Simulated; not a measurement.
# TiN+ (singlet): PBE, r2SCAN, PBE0, B3LYP, wB97M-V, B2PLYP, RPA-PBE over vertical gaps between states, def2-SVP

Aim: run TiN+ (singlet) with these functionals over vertical gaps between states, and hold them against the top wave-function level at the same points.

The runs use an electronic-structure code, Gaussian basis; def2-SVP, all electrons in the functionals, frozen cores in the correlation of double hybrids and RPA.

To be run: PBE, r2SCAN, PBE0, B3LYP, wB97M-V, B2PLYP, RPA-PBE, at charge 1, singlet; charge 1, triplet.

7 further runs of the same task are left out: 4 for a known fault of the program, 3 set aside as unsound or not needed.

### Step 1. The geometry

The geometry is a PBE0/def2-TZVP stationary point (not a proven minimum).

2 atoms, charge 1, spin multiplicity 1.

Atoms are counted from 1 here; the program's logs count them from 0.

Bond lengths: Ti1–N2 1.506 Å.

No dispersion term is added; wB97M-V holds VV10 nonlocal correlation. B3LYP takes the VWN-RPA correlation.

The geometry shown and the zero of energy belong to the point charge 1, singlet. The yardstick, UCCSD(T), and other wave-function levels (R restricted, U unrestricted, valence and pair active spaces) come from earlier runs.

### Step 2. PBE, charge 1, singlet

in.yaml reads:

```yaml
crystal:
  periodic: [false, false, false]
  atoms:
    - {symbol: Ti, position_ang: [0.000000, 0.000000, 0.000000]}
    - {symbol: N, position_ang: [0.000000, 0.000000, 1.505800]}
basis:
  gaussian: {orbitals: def2-SVP}
total_charge: 1
magnetization: {spin_polarized: true, initial_magnetization: 0}
hamiltonian: {xc: {name: PBE}}
output: {orbitals: {seedname: orbitals}}
```

Run with:

```console
dft run in.yaml --threads 1 --pin off --events-out ev --progress --plain --max-ram 4096MiB --backend cpu
```

Output:

```text
Functional definition: PBE
  name "PBE"
  cite "Perdew, Burke & Ernzerhof, Phys. Rev. Lett. 77, 3865 (1996) doi:10.1103/PhysRevLett.77.3865"
  parent pbe
  parameter kappa = 0.804
  parameter beta = 0.06672455060314922
  exchange = pbe_x(kappa = kappa, mu = beta*pi^2/3)
  correlation = pbe_c(beta = beta)
552 factors; their error is unknown
mean field evaluation 1: about -24541.3709 eV, gradient 1.0e2 eV
mean field evaluation 2: about -24221.3363 eV, gradient 1.8e2 eV
mean field evaluation 4: about -24582.1438 eV, gradient 2.0e1 eV
mean field evaluation 8: about -24584.0961 eV, gradient 2.1e0 eV
mean field evaluation 16: about -24584.0965 eV, gradient 2.3e-5 eV
mean field -24584.09645208 eV, -903.4488809149 hartree, gradient 2.3e-5 eV, S^2 0.000000; 0 other end points of the search recorded, 0 dependent functions left out
reference -24584.09652309 eV, -903.4488835243 hartree; 14, 14 occupied and 31, 31 virtual orbitals, 552 factors
Total energy: -24584.09652309 eV, -903.4488835243 hartree
```

Run time: 1.1 s. Hardware: 1 thread of AMD EPYC 7R13, shared host.

From the report: ⟨S²⟩ of the determinant 0.000 (pure singlet: 0.00).

### Step 3. PBE, charge 1, triplet

in.yaml, as its differences from that of step 2:

```diff
@@ -8,3 +8,3 @@
 total_charge: 1
-magnetization: {spin_polarized: true, initial_magnetization: 0}
+magnetization: {spin_polarized: true, initial_magnetization: 2}
 hamiltonian: {xc: {name: PBE}}
```

Same command.

Output, shortened:

```text
Functional definition: PBE
  name "PBE"
  cite "Perdew, Burke & Ernzerhof, Phys. Rev. Lett. 77, 3865 (1996) doi:10.1103/PhysRevLett.77.3865"
  parent pbe
[...]
552 factors; their error is unknown
[...]
mean field -24582.03627205 eV, -903.3731706951 hartree, gradient 9.2e-6 eV, S^2 2.002680; 16 other end points of the search recorded, 0 dependent functions left out
reference -24582.03631383 eV, -903.3731722307 hartree; 15, 13 occupied and 30, 32 virtual orbitals, 552 factors
Total energy: -24582.03631383 eV, -903.3731722307 hartree
```

Run time: 9 s. Hardware: 1 thread of AMD EPYC 7R13, shared host.

From the report: ⟨S²⟩ of the determinant 2.003 (pure triplet: 2.00).

From charge 1, singlet: +47.5 kcal/mol.

### Step 4. r2SCAN, charge 1, singlet

in.yaml reads:

```yaml
crystal:
  periodic: [false, false, false]
  atoms:
    - {symbol: Ti, position_ang: [0.000000, 0.000000, 0.000000]}
    - {symbol: N, position_ang: [0.000000, 0.000000, 1.505800]}
basis:
  gaussian: {orbitals: def2-SVP}
total_charge: 1
magnetization: {spin_polarized: true, initial_magnetization: 0}
hamiltonian: {xc: {name: r2SCAN}}
```

Launched as before.

Output:

```text
Functional definition: r2SCAN
  name "r2SCAN"
  cite "Furness, Kaplan, Ning, Perdew & Sun, J. Phys. Chem. Lett. 11, 8208 (2020) doi:10.1021/acs.jpclett.0c02405"
  cite "Furness, Kaplan, Ning, Perdew & Sun, J. Phys. Chem. Lett. 11, 9248 (2020) doi:10.1021/acs.jpclett.0c03077"
  parent r2scan
  parameter k0 = 0.174
  parameter k1 = 0.065
  parameter a1 = 4.9479
  exchange = r2scan_x(k0 = k0, k1 = k1, a1 = a1)
  correlation = r2scan_c
552 factors; their error is unknown
mean field evaluation 1: about -24551.8009 eV, gradient 9.6e1 eV
mean field evaluation 2: about -24247.0921 eV, gradient 1.9e2 eV
mean field evaluation 4: about -24589.0359 eV, gradient 1.3e1 eV
mean field evaluation 8: about -24589.8746 eV, gradient 1.7e-1 eV
mean field evaluation 16: about -24589.8581 eV, gradient 1.3e-3 eV
mean field -24589.85811151 eV, -903.6606179934 hartree, gradient 4.4e-6 eV, S^2 0.000000; 0 other end points of the search recorded, 0 dependent functions left out
reference -24589.85814535 eV, -903.6606192372 hartree; 14, 14 occupied and 31, 31 virtual orbitals, 552 factors
Total energy: -24589.85814535 eV, -903.6606192372 hartree
```

Wall time 2.3 s (1 thread of AMD EPYC 7R13, shared host).

From the report: ⟨S²⟩ of the determinant 0.000 (pure singlet: 0.00).

### Step 5. r2SCAN, charge 1, triplet

in.yaml, as its differences from that of step 4:

```diff
@@ -8,3 +8,3 @@
 total_charge: 1
-magnetization: {spin_polarized: true, initial_magnetization: 0}
+magnetization: {spin_polarized: true, initial_magnetization: 2}
 hamiltonian: {xc: {name: r2SCAN}}
```

The command is unchanged.

Output:

```text
Functional definition: r2SCAN
  name "r2SCAN"
  cite "Furness, Kaplan, Ning, Perdew & Sun, J. Phys. Chem. Lett. 11, 8208 (2020) doi:10.1021/acs.jpclett.0c02405"
  cite "Furness, Kaplan, Ning, Perdew & Sun, J. Phys. Chem. Lett. 11, 9248 (2020) doi:10.1021/acs.jpclett.0c03077"
  parent r2scan
  parameter k0 = 0.174
  parameter k1 = 0.065
  parameter a1 = 4.9479
  exchange = r2scan_x(k0 = k0, k1 = k1, a1 = a1)
  correlation = r2scan_c
552 factors; their error is unknown
mean field evaluation 1: about -24571.6766 eV, gradient 6.2e1 eV
mean field evaluation 2: about -24382.4993 eV, gradient 1.9e2 eV
mean field evaluation 4: about -24582.0905 eV, gradient 4.0e1 eV
mean field evaluation 8: about -24588.2217 eV, gradient 1.6e-1 eV
mean field evaluation 16: about -24588.2016 eV, gradient 1.5e-4 eV
mean field evaluation 32: about -24587.5994 eV, gradient 5.6e0 eV
mean field -24588.20158567 eV, -903.5997417916 hartree, gradient 1.0e-5 eV, S^2 2.005785; 3 other end points of the search recorded, 0 dependent functions left out
reference -24588.20159888 eV, -903.5997422771 hartree; 15, 13 occupied and 30, 32 virtual orbitals, 552 factors
Total energy: -24588.20159888 eV, -903.5997422771 hartree
```

Run time: 4.4 s. Hardware: 1 thread of AMD EPYC 7R13, shared host.

From the report: ⟨S²⟩ of the determinant 2.006 (pure triplet: 2.00).

From charge 1, singlet: +38.2 kcal/mol.

### Step 6. PBE0, charge 1, singlet

in.yaml, as its differences from that of step 5:

```diff
@@ -8,3 +8,4 @@
 total_charge: 1
-magnetization: {spin_polarized: true, initial_magnetization: 2}
-hamiltonian: {xc: {name: r2SCAN}}
+magnetization: {spin_polarized: true, initial_magnetization: 0}
+hamiltonian: {xc: {name: PBE0}}
+output: {orbitals: {seedname: orbitals}}
```

Same command.

Output:

```text
Functional definition: PBE0
  name "PBE0"
  cite "Adamo & Barone, J. Chem. Phys. 110, 6158 (1999) doi:10.1063/1.478522"
  cite "Perdew, Burke & Ernzerhof, Phys. Rev. Lett. 77, 3865 (1996) doi:10.1103/PhysRevLett.77.3865"
  parent pbe
  parameter a = 0.25
  parameter kappa = 0.804
  parameter beta = 0.06672455060314922
  exchange = (1 - a)*pbe_x(kappa = kappa, mu = beta*pi^2/3) + a*exact_x
  correlation = pbe_c(beta = beta)
494 factors; integrals over basis functions are off by at most 8.3e-4 eV
mean field evaluation 1: about -24545.4774 eV, gradient 9.5e1 eV
mean field evaluation 2: about -24259.8850 eV, gradient 1.9e2 eV
mean field evaluation 4: about -24583.5484 eV, gradient 1.1e1 eV
mean field evaluation 8: about -24584.0894 eV, gradient 2.4e-2 eV
mean field evaluation 16: about -24584.1308 eV, gradient 2.1e-4 eV
mean field -24584.13084478 eV, -903.4501448232 hartree, gradient 3.1e-5 eV, S^2 0.000000; 1 other end points of the search recorded, 0 dependent functions left out
reference -24584.13089479 eV, -903.4501466611 hartree; 14, 14 occupied and 31, 31 virtual orbitals, 494 factors
Total energy: -24584.13089479 eV, -903.4501466611 hartree
```

Run time: 1.6 s. Hardware: 1 thread of AMD EPYC 7R13, shared host.

From the report: ⟨S²⟩ of the determinant 0.000 (pure singlet: 0.00).

### Step 7. PBE0, charge 1, triplet

in.yaml, as its differences from that of step 6:

```diff
@@ -8,3 +8,3 @@
 total_charge: 1
-magnetization: {spin_polarized: true, initial_magnetization: 0}
+magnetization: {spin_polarized: true, initial_magnetization: 2}
 hamiltonian: {xc: {name: PBE0}}
```

Launched as before.

Output, shortened:

```text
Functional definition: PBE0
  name "PBE0"
  cite "Adamo & Barone, J. Chem. Phys. 110, 6158 (1999) doi:10.1063/1.478522"
  cite "Perdew, Burke & Ernzerhof, Phys. Rev. Lett. 77, 3865 (1996) doi:10.1103/PhysRevLett.77.3865"
  parent pbe
[...]
494 factors; integrals over basis functions are off by at most 8.3e-4 eV
[...]
mean field -24582.45984735 eV, -903.3887368003 hartree, gradient 1.4e-5 eV, S^2 2.005363; 3 other end points of the search recorded, 0 dependent functions left out
reference -24582.45987580 eV, -903.3887378460 hartree; 15, 13 occupied and 30, 32 virtual orbitals, 494 factors
Total energy: -24582.45987580 eV, -903.3887378460 hartree
```

Wall time 1.9 s (1 thread of AMD EPYC 7R13, shared host).

From the report: ⟨S²⟩ of the determinant 2.005 (pure triplet: 2.00).

From charge 1, singlet: +38.5 kcal/mol.

### Step 8. B3LYP, charge 1, singlet

in.yaml reads:

```yaml
crystal:
  periodic: [false, false, false]
  atoms:
    - {symbol: Ti, position_ang: [0.000000, 0.000000, 0.000000]}
    - {symbol: N, position_ang: [0.000000, 0.000000, 1.505800]}
basis:
  gaussian: {orbitals: def2-SVP}
total_charge: 1
magnetization: {spin_polarized: true, initial_magnetization: 0}
hamiltonian: {xc: {name: B3LYP}}
```

Same command.

Output, shortened:

```text
Functional definition: B3LYP
  name "B3LYP"
  cite "Stephens, Devlin, Chabalowski & Frisch, J. Phys. Chem. 98, 11623 (1994) doi:10.1021/j100096a001"
  cite "Becke, Phys. Rev. A 38, 3098 (1988) doi:10.1103/PhysRevA.38.3098"
  cite "Lee, Yang & Parr, Phys. Rev. B 37, 785 (1988) doi:10.1103/PhysRevB.37.785"
  cite "Vosko, Wilk & Nusair, Can. J. Phys. 58, 1200 (1980) doi:10.1139/p80-159"
[...]
494 factors; integrals over basis functions are off by at most 8.3e-4 eV
[...]
mean field -24591.67387102 eV, -903.7273459249 hartree, gradient 5.2e-5 eV, S^2 0.000000; 1 other end points of the search recorded, 0 dependent functions left out
reference -24591.67410780 eV, -903.7273546262 hartree; 14, 14 occupied and 31, 31 virtual orbitals, 494 factors
Total energy: -24591.67410780 eV, -903.7273546262 hartree
```

Run time: 1.7 s. Hardware: 1 thread of AMD EPYC 7R13, shared host.

From the report: ⟨S²⟩ of the determinant 0.000 (pure singlet: 0.00).

### Step 9. B3LYP, charge 1, triplet

in.yaml, as its differences from that of step 8:

```diff
@@ -8,3 +8,3 @@
 total_charge: 1
-magnetization: {spin_polarized: true, initial_magnetization: 0}
+magnetization: {spin_polarized: true, initial_magnetization: 2}
 hamiltonian: {xc: {name: B3LYP}}
```

The command is unchanged.

Output, shortened:

```text
Functional definition: B3LYP
  name "B3LYP"
  cite "Stephens, Devlin, Chabalowski & Frisch, J. Phys. Chem. 98, 11623 (1994) doi:10.1021/j100096a001"
  cite "Becke, Phys. Rev. A 38, 3098 (1988) doi:10.1103/PhysRevA.38.3098"
  cite "Lee, Yang & Parr, Phys. Rev. B 37, 785 (1988) doi:10.1103/PhysRevB.37.785"
  cite "Vosko, Wilk & Nusair, Can. J. Phys. 58, 1200 (1980) doi:10.1139/p80-159"
[...]
494 factors; integrals over basis functions are off by at most 8.3e-4 eV
[...]
mean field -24589.93862974 eV, -903.6635769841 hartree, gradient 3.2e-5 eV, S^2 2.004137; 2 other end points of the search recorded, 0 dependent functions left out
reference -24589.93881399 eV, -903.6635837550 hartree; 15, 13 occupied and 30, 32 virtual orbitals, 494 factors
Total energy: -24589.93881399 eV, -903.6635837550 hartree
```

Wall time 1.7 s (1 thread of AMD EPYC 7R13, shared host).

From the report: ⟨S²⟩ of the determinant 2.004 (pure triplet: 2.00).

From charge 1, singlet: +40.0 kcal/mol.

(Part 1 of 2 ends here.)
